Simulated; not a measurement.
## Nudged elastic band run: Mo$_{9}$S$_{18}$F$_{2}$

input.yaml

```yaml
crystal:
  lattice:
    - [5.478477, 0.0, 0.0]
    - [-2.739238, 18.437951, 0.0]
    - [0.0, 0.0, 17.59823]
  atoms:
    - { symbol: Mo, position: [0.0, 0.0, 0.0568239] }
    - { symbol: S, position: [0.8751255, 0.7502511, 0.0793511] }
    - { symbol: S, position: [0.2927508, 0.9188349, 0.0641449] }
    - { symbol: Mo, position: [0.52642731, 0.66569711, 0.09640743] }
    - { symbol: S, position: [0.43856252, 0.46147452, 0.03640047] }
    - { symbol: S, position: [0.83545873, 0.59452278, 0.07539382] }
    - { symbol: Mo, position: [0.10899055, 0.37435082, 0.03927144] }
    - { symbol: S, position: [0.71696199, 0.05408338, -0.01060291] }
    - { symbol: S, position: [0.36263737, 0.29085961, 0.01372581] }
    - { symbol: Mo, position: [0.50879998, 0.02168184, 0.10572452] }
    - { symbol: S, position: [0.39610166, 0.76348366, 0.16303139] }
    - { symbol: S, position: [0.81707372, 0.96195894, 0.17141692] }
    - { symbol: Mo, position: [0.04099487, 0.67234133, 0.17218762] }
    - { symbol: S, position: [0.94225753, 0.45003399, 0.13438393] }
    - { symbol: S, position: [0.30819682, 0.57886389, 0.17861268] }
    - { symbol: Mo, position: [0.57592138, 0.36560424, 0.11499198] }
    - { symbol: S, position: [0.24805467, 0.11189681, 0.07284264] }
    - { symbol: S, position: [0.85666817, 0.28023869, 0.11423718] }
    - { symbol: Mo, position: [0.09059488, 0.06945357, 0.18877501] }
    - { symbol: S, position: [0.89224731, 0.76020587, 0.25577522] }
    - { symbol: S, position: [0.38641198, 1.02026941, 0.24436514] }
    - { symbol: Mo, position: [0.53929201, 0.67560127, 0.24600786] }
    - { symbol: S, position: [0.43136345, 0.43125844, 0.22189479] }
    - { symbol: S, position: [0.81916673, 0.59825441, 0.27231888] }
    - { symbol: Mo, position: [0.05760739, 0.35746838, 0.20988799] }
    - { symbol: S, position: [0.84829702, 0.14035593, 0.2346484] }
    - { symbol: S, position: [0.34652152, 0.27271086, 0.19422522] }
    - { symbol: F, position: [0.47018626, 0.27423458, 0.28104313] }
    - { symbol: F, position: [0.9429137, 0.34166899, 0.30850379] }
basis:
  ecutwfc: 420.0
kpoints:
  mp_grid: { grid: [2, 1, 1] }
hamiltonian:
  xc: pbe
  dispersion: d3bj
  pseudopotentials: { kind: paw, paw: { folder: soft_1 } }
scf:
  occupations: { method: gaussian, width: 0.05 }
  lower_state_search: "off"
  max_iter: 58
neb:
  images: 5
  f_tol: 0.03
  initial_path: idpp
  max_iterations: 39
  optimiser: lbfgs
  constraints: [{ sites: [0, 1, 2] }]
  final_atoms:
    - { symbol: Mo, position: [0.0, 0.0, 0.0568239] }
    - { symbol: S, position: [0.87512544, 0.75025108, 0.0793511] }
    - { symbol: S, position: [0.29275072, 0.91883491, 0.06414494] }
    - { symbol: Mo, position: [0.50709504, 0.68241654, 0.13565628] }
    - { symbol: S, position: [0.41914834, 0.56100079, 0.07907549] }
    - { symbol: S, position: [0.936549, 0.6476265, 0.11821824] }
    - { symbol: Mo, position: [0.08314917, 0.46557528, 0.06723397] }
    - { symbol: S, position: [0.71871963, 0.04983836, -0.01562126] }
    - { symbol: S, position: [0.34104476, 0.395052, 0.01864938] }
    - { symbol: Mo, position: [0.50847661, 0.02463232, 0.10093166] }
    - { symbol: S, position: [0.43379152, 0.80349169, 0.16308371] }
    - { symbol: S, position: [0.82339374, 0.97479182, 0.17401251] }
    - { symbol: Mo, position: [0.09837539, 0.72456841, 0.21708936] }
    - { symbol: S, position: [0.91677064, 0.51485826, 0.17888621] }
    - { symbol: S, position: [0.34741791, 0.63078855, 0.2510289] }
    - { symbol: Mo, position: [0.539568, 0.4434027, 0.13868685] }
    - { symbol: S, position: [0.25107913, 0.1122231, 0.06039848] }
    - { symbol: S, position: [0.83023185, 0.36096019, 0.1134381] }
    - { symbol: Mo, position: [0.10518378, 0.08216879, 0.18056151] }
    - { symbol: S, position: [0.9519291, 0.83191526, 0.26174929] }
    - { symbol: S, position: [0.40356116, 1.03633515, 0.23922046] }
    - { symbol: Mo, position: [0.60313785, 0.74395435, 0.26758315] }
    - { symbol: S, position: [0.41382743, 0.47767738, 0.25736449] }
    - { symbol: S, position: [0.88368379, 0.67789304, 0.32689711] }
    - { symbol: Mo, position: [0.03652731, 0.40474171, 0.23184603] }
    - { symbol: S, position: [0.89507312, 0.16363881, 0.21793643] }
    - { symbol: S, position: [0.32356227, 0.33274121, 0.18913655] }
    - { symbol: F, position: [0.86766073, 0.31966871, 0.27793504] }
    - { symbol: F, position: [0.95274364, 0.44250253, 0.32779343] }
  order_check: true
```

Command:

```bash
$ dft run input.yaml --threads 4 --pin off --max-ram 10240MiB --backend cpu --events-out ev --progress --plain --runs-dir out
```

Output, in part (warnings, iteration lines):

```
WARN: dispersion: an atom stands within reach of a switch of its C6 between two reference coordination numbers of its element: through that C6 alone, e_disp changes by 0.025 eV or more while the distances to its neighbours run over a stretch of 0.05 Å that contains this geometry (sites counted from …
WARN: NEB end point (image 0): max|allowed force component| = 1.959e-1 eV/Å (the criterion of neb.relax_end_points is 1.000e-2). That is over neb.f_tol: it is no minimum, so the barrier can be far off. Relax it first
WARN: NEB end point (image 6): max|allowed force component| = 4.408e-1 eV/Å (the criterion of neb.relax_end_points is 1.000e-2). That is over neb.f_tol: it is no minimum, so the barrier can be far off. Relax it first
NEB iter   1: max|band force component| = 2.075e0 eV/Å  barrier→ = 1.0446 eV  barrier← = 3.0487 eV  Δτ_max = 0.0427 Å  (110 SCF iters)
NEB iter   2: max|band force component| = 1.659e0 eV/Å  barrier→ = 0.9439 eV  barrier← = 2.9479 eV  Δτ_max = 0.1455 Å  (48 SCF iters)
NEB iter   3: max|band force component| = 2.288e0 eV/Å  barrier→ = 0.7069 eV  barrier← = 2.7109 eV  Δτ_max = 0.0416 Å  (67 SCF iters)
NEB iter   4: max|band force component| = 1.317e0 eV/Å  barrier→ = 0.6198 eV  barrier← = 2.6239 eV  Δτ_max = 0.0870 Å  (56 SCF iters)
NEB iter   5: max|band force component| = 3.504e0 eV/Å  barrier→ = 0.4733 eV  barrier← = 2.4773 eV  Δτ_max = 0.0540 Å  (60 SCF iters)
[... lines left out ...]
Error: NEB band did not converge after 39 iterations: max|band force component| = 3.58e0 eV/Å (threshold 3.0e-2); raise `neb.max_iterations` in a new run, which can start from the last band evaluated (`neb.initial_path`, with `crystal.atoms` and `neb.final_atoms` set to its first and last images), …
```

It did not converge within its limit. The band didn't meet its force threshold, so its energies are provisional: the largest band force was still 3.58 eV/Å, and over the last iterations the top stayed at 0.04 eV. The end points aren't both relaxed to the band's threshold either. Limits of this set-up: coarse k mesh, thin slab, slab without dipole correction, a typed lattice constant that wasn't relaxed here.

Final band (atoms are numbered from 1 in the order of the input):

```csv
image,path coordinate (Å),energy (eV),S27–F28 (Å),S2–S6 (Å),Mo4–S5 (Å)
0,0.00,0.000,1.67,2.88,3.91
1,1.18,0.037,1.67,2.80,3.58
2,2.45,-0.014,1.69,2.68,3.09
3,3.78,-0.751,2.54,2.52,2.99
4,5.11,-1.560,3.01,2.12,2.70
5,6.42,-1.956,2.99,2.09,2.54
6,7.73,-2.004,2.93,2.10,2.45
```

Run time: 27 min on 4 threads of Intel(R) Xeon(R) Platinum 8223CL CPU @ 3.00GHz (Skylake/Cascade Lake), on a shared host, peak memory 6.2 GiB.
